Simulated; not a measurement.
**Ionising calcium step by step, Ca to Ca¹⁹⁺**

How much does each further electron of calcium cost? Each ion is computed in its NIST ground configuration. Each value is a difference of total energies (Δ-SCF).

The numbers are computed with a radial shooting solver on a logarithmic mesh, Libxc functionals (scalar-relativistic Kohn-Sham, PBE, spin-polarised, spherical densities, finite nucleus; open shells are filled with parallel spins first), except any that are marked as measured or tabulated.

### 1 The atom as given

| Item | Value |
| --- | --- |
| element | calcium (Z = 20) |
| charges | 0 to 19 |
| first configuration | [Ar] 4s2 |
| last configuration | 1s1 |

The outer shells:

Ca
```
[Ar] core
4s [↑↓]
```

Ca¹⁹⁺
```
1s [↑ ]
```

### 2 Ca, [Ar] 4s2

Input:

```text
Z 20
configuration [Ar] 4s2
relativity scalar-relativistic
functional pbe,pbe
spin polarised
nucleus finite rms 3.4776 fm
c 137.035999084
```

### 3 Ca⁺, [Ar] 4s1

Settings, as their differences from step 2:

```diff
@@ -1,3 +1,3 @@
 Z 20
-configuration [Ar] 4s2
+configuration [Ar] 4s1 3d0 4p0
 relativity scalar-relativistic
```

### 4 Ca²⁺, [Ar]

Settings, as their differences from step 3:

```diff
@@ -1,3 +1,3 @@
 Z 20
-configuration [Ar] 4s1 3d0 4p0
+configuration [Ar]
 relativity scalar-relativistic
```

### 5 Ca³⁺, [Ne] 3s2 3p5

Settings, as their differences from step 4:

```diff
@@ -1,3 +1,3 @@
 Z 20
-configuration [Ar]
+configuration [Ne] 3s2 3p5
 relativity scalar-relativistic
```

### 6 Ca⁴⁺, [Ne] 3s2 3p4

Settings, as their differences from step 5:

```diff
@@ -1,3 +1,3 @@
 Z 20
-configuration [Ne] 3s2 3p5
+configuration [Ne] 3s2 3p4 4s0 3d0
 relativity scalar-relativistic
```

### 7 Ca⁵⁺, [Ne] 3s2 3p3

Input:

```text
Z 20
configuration [Ne] 3s2 3p3
relativity scalar-relativistic
functional pbe,pbe
spin polarised
nucleus finite rms 3.4776 fm
c 137.035999084
```

### 8 Ca⁶⁺, [Ne] 3s2 3p2

Settings, as their differences from step 7:

```diff
@@ -1,3 +1,3 @@
 Z 20
-configuration [Ne] 3s2 3p3
+configuration [Ne] 3s2 3p2
 relativity scalar-relativistic
```

### 9 Ca⁷⁺, [Ne] 3s2 3p1

Settings, as their differences from step 8:

```diff
@@ -1,3 +1,3 @@
 Z 20
-configuration [Ne] 3s2 3p2
+configuration [Ne] 3s2 3p1
 relativity scalar-relativistic
```

### 10 Ca⁸⁺, [Ne] 3s2

Settings, as their differences from step 9:

```diff
@@ -1,3 +1,3 @@
 Z 20
-configuration [Ne] 3s2 3p1
+configuration [Ne] 3s2
 relativity scalar-relativistic
```

### 11 Ca⁹⁺, [Ne] 3s1

Settings, as their differences from step 10:

```diff
@@ -1,3 +1,3 @@
 Z 20
-configuration [Ne] 3s2
+configuration [Ne] 3s1 3p0 4s0
 relativity scalar-relativistic
```

### 12 Ca¹⁰⁺, [Ne]

Settings, as their differences from step 11:

```diff
@@ -1,3 +1,3 @@
 Z 20
-configuration [Ne] 3s1 3p0 4s0
+configuration [Ne]
 relativity scalar-relativistic
```

### 13 Ca¹¹⁺, [He] 2s2 2p5

Settings, as their differences from step 12:

```diff
@@ -1,3 +1,3 @@
 Z 20
-configuration [Ne]
+configuration [He] 2s2 2p5
 relativity scalar-relativistic
```

### 14 Ca¹²⁺, [He] 2s2 2p4

Settings, as their differences from step 13:

```diff
@@ -1,3 +1,3 @@
 Z 20
-configuration [He] 2s2 2p5
+configuration [He] 2s2 2p4 3s0 3p0
 relativity scalar-relativistic
```

### 15 Ca¹³⁺, [He] 2s2 2p3

Input:

```text
Z 20
configuration [He] 2s2 2p3 3s0 3p0
relativity scalar-relativistic
functional pbe,pbe
spin polarised
nucleus finite rms 3.4776 fm
c 137.035999084
```

### 16 Ca¹⁴⁺, [He] 2s2 2p2

Input:

```text
Z 20
configuration [He] 2s2 2p2
relativity scalar-relativistic
functional pbe,pbe
spin polarised
nucleus finite rms 3.4776 fm
c 137.035999084
```

### 17 Ca¹⁵⁺, [He] 2s2 2p1

Settings, as their differences from step 16:

```diff
@@ -1,3 +1,3 @@
 Z 20
-configuration [He] 2s2 2p2
+configuration [He] 2s2 2p1
 relativity scalar-relativistic
```

### 18 Ca¹⁶⁺, [He] 2s2

Settings, as their differences from step 17:

```diff
@@ -1,3 +1,3 @@
 Z 20
-configuration [He] 2s2 2p1
+configuration [He] 2s2 2p0 3s0
 relativity scalar-relativistic
```

### 19 Ca¹⁷⁺, [He] 2s1

Input:

```text
Z 20
configuration [He] 2s1 2p0 3s0
relativity scalar-relativistic
functional pbe,pbe
spin polarised
nucleus finite rms 3.4776 fm
c 137.035999084
```

### 20 Ca¹⁸⁺, [He]

Input:

```text
Z 20
configuration [He] 2s0 2p0
relativity scalar-relativistic
functional pbe,pbe
spin polarised
nucleus finite rms 3.4776 fm
c 137.035999084
```

### 21 Ca¹⁹⁺, 1s1

Settings, as their differences from step 20:

```diff
@@ -1,3 +1,3 @@
 Z 20
-configuration [He] 2s0 2p0
+configuration 1s1
 relativity scalar-relativistic
```

What does the calculation give? Wanted: for each run, species; configuration; Δ-SCF; −ε(HOMO); NIST; error.

As calculated:

```tsv
species	configuration	Δ-SCF (eV)	−ε(HOMO) (eV)	NIST (eV)	error (%)
Ca	[Ar] 4s2	6.092	3.766	6.113 (exp.)	-0.4
Ca⁺	[Ar] 4s1	12.038	9.339	11.872 (exp.)	+1.4
Ca²⁺	[Ar]	50.914	43.060	50.913 (exp.)	+0.0
Ca³⁺	[Ne] 3s2 3p5	67.197	58.933	67.273 (semi-emp.)	-0.1
Ca⁴⁺	[Ne] 3s2 3p4	84.073	75.577	84.3 (semi-emp.)	-0.3
Ca⁵⁺	[Ne] 3s2 3p3	107.92	98.338	108.8 (semi-emp.)	-0.8
Ca⁶⁺	[Ne] 3s2 3p2	127.49	117.63	127.2 (semi-emp.)	+0.2
Ca⁷⁺	[Ne] 3s2 3p1	147.40	137.43	147.2 (exp.)	+0.1
Ca⁸⁺	[Ne] 3s2	188.58	178.72	188.5 (semi-emp.)	+0.0
Ca⁹⁺	[Ne] 3s1	212.49	202.35	211.28 (semi-emp.)	+0.6
Ca¹⁰⁺	[Ne]	592.71	560.11	591.6 (semi-emp.)	+0.2
Ca¹¹⁺	[He] 2s2 2p5	659.06	625.73	658 (semi-emp.)	+0.1
Ca¹²⁺	[He] 2s2 2p4	726.21	692.67	729 (semi-emp.)	-0.3
Ca¹³⁺	[He] 2s2 2p3	820.79	783.68	817 (semi-emp.)	+0.4
Ca¹⁴⁺	[He] 2s2 2p2	895.99	858.28	894.0 (semi-emp.)	+0.2
Ca¹⁵⁺	[He] 2s2 2p1	971.65	933.93	973.7 (semi-emp.)	-0.2
Ca¹⁶⁺	[He] 2s2	1084.1	1054.9	1086.8 (semi-emp.)	-0.2
Ca¹⁷⁺	[He] 2s1	1159.8	1130.1	1157.7 (theory)	+0.2
Ca¹⁸⁺	[He]	5129.8	5008.2	5128.9 (theory)	+0.0
Ca¹⁹⁺	1s1	5468.3	5343.1	5469.9 (theory)	-0.0
```

What this shows: Reference values: NIST Atomic Spectra Database (exp. measured, semi-emp. semi-empirical, theory a theoretical value adopted there). The steepest step, after dividing by the final charge, comes at Ca¹⁸⁺ in [He], where the value goes from 1159.8 to 5129.8 eV. There the highest level belongs to another shell. The Δ-SCF values miss the measured or semi-empirical entries by +0.1 % in the signed mean; the largest miss is +1.4 % (Ca⁺). Minus the highest eigenvalue gives 62 to 98 % of the Δ-SCF value along the ladder. Open shells are spherical and high-spin; term and fine-structure splittings are not resolved.

**Sources of the measured values.**

NIST Atomic Spectra Database reports: ionisation energy of Ca 6.11316 eV; ionisation energy of Ca⁺ 11.8717 eV; ionisation energy of Ca²⁺ 50.9132 eV; ionisation energy of Ca⁷⁺ 147.24 ± 0.12 eV.

Cost: 20 timed runs behind this needed 0.03 to 0.18 s of wall time each (median 0.09 s), on one thread (processor not recorded).
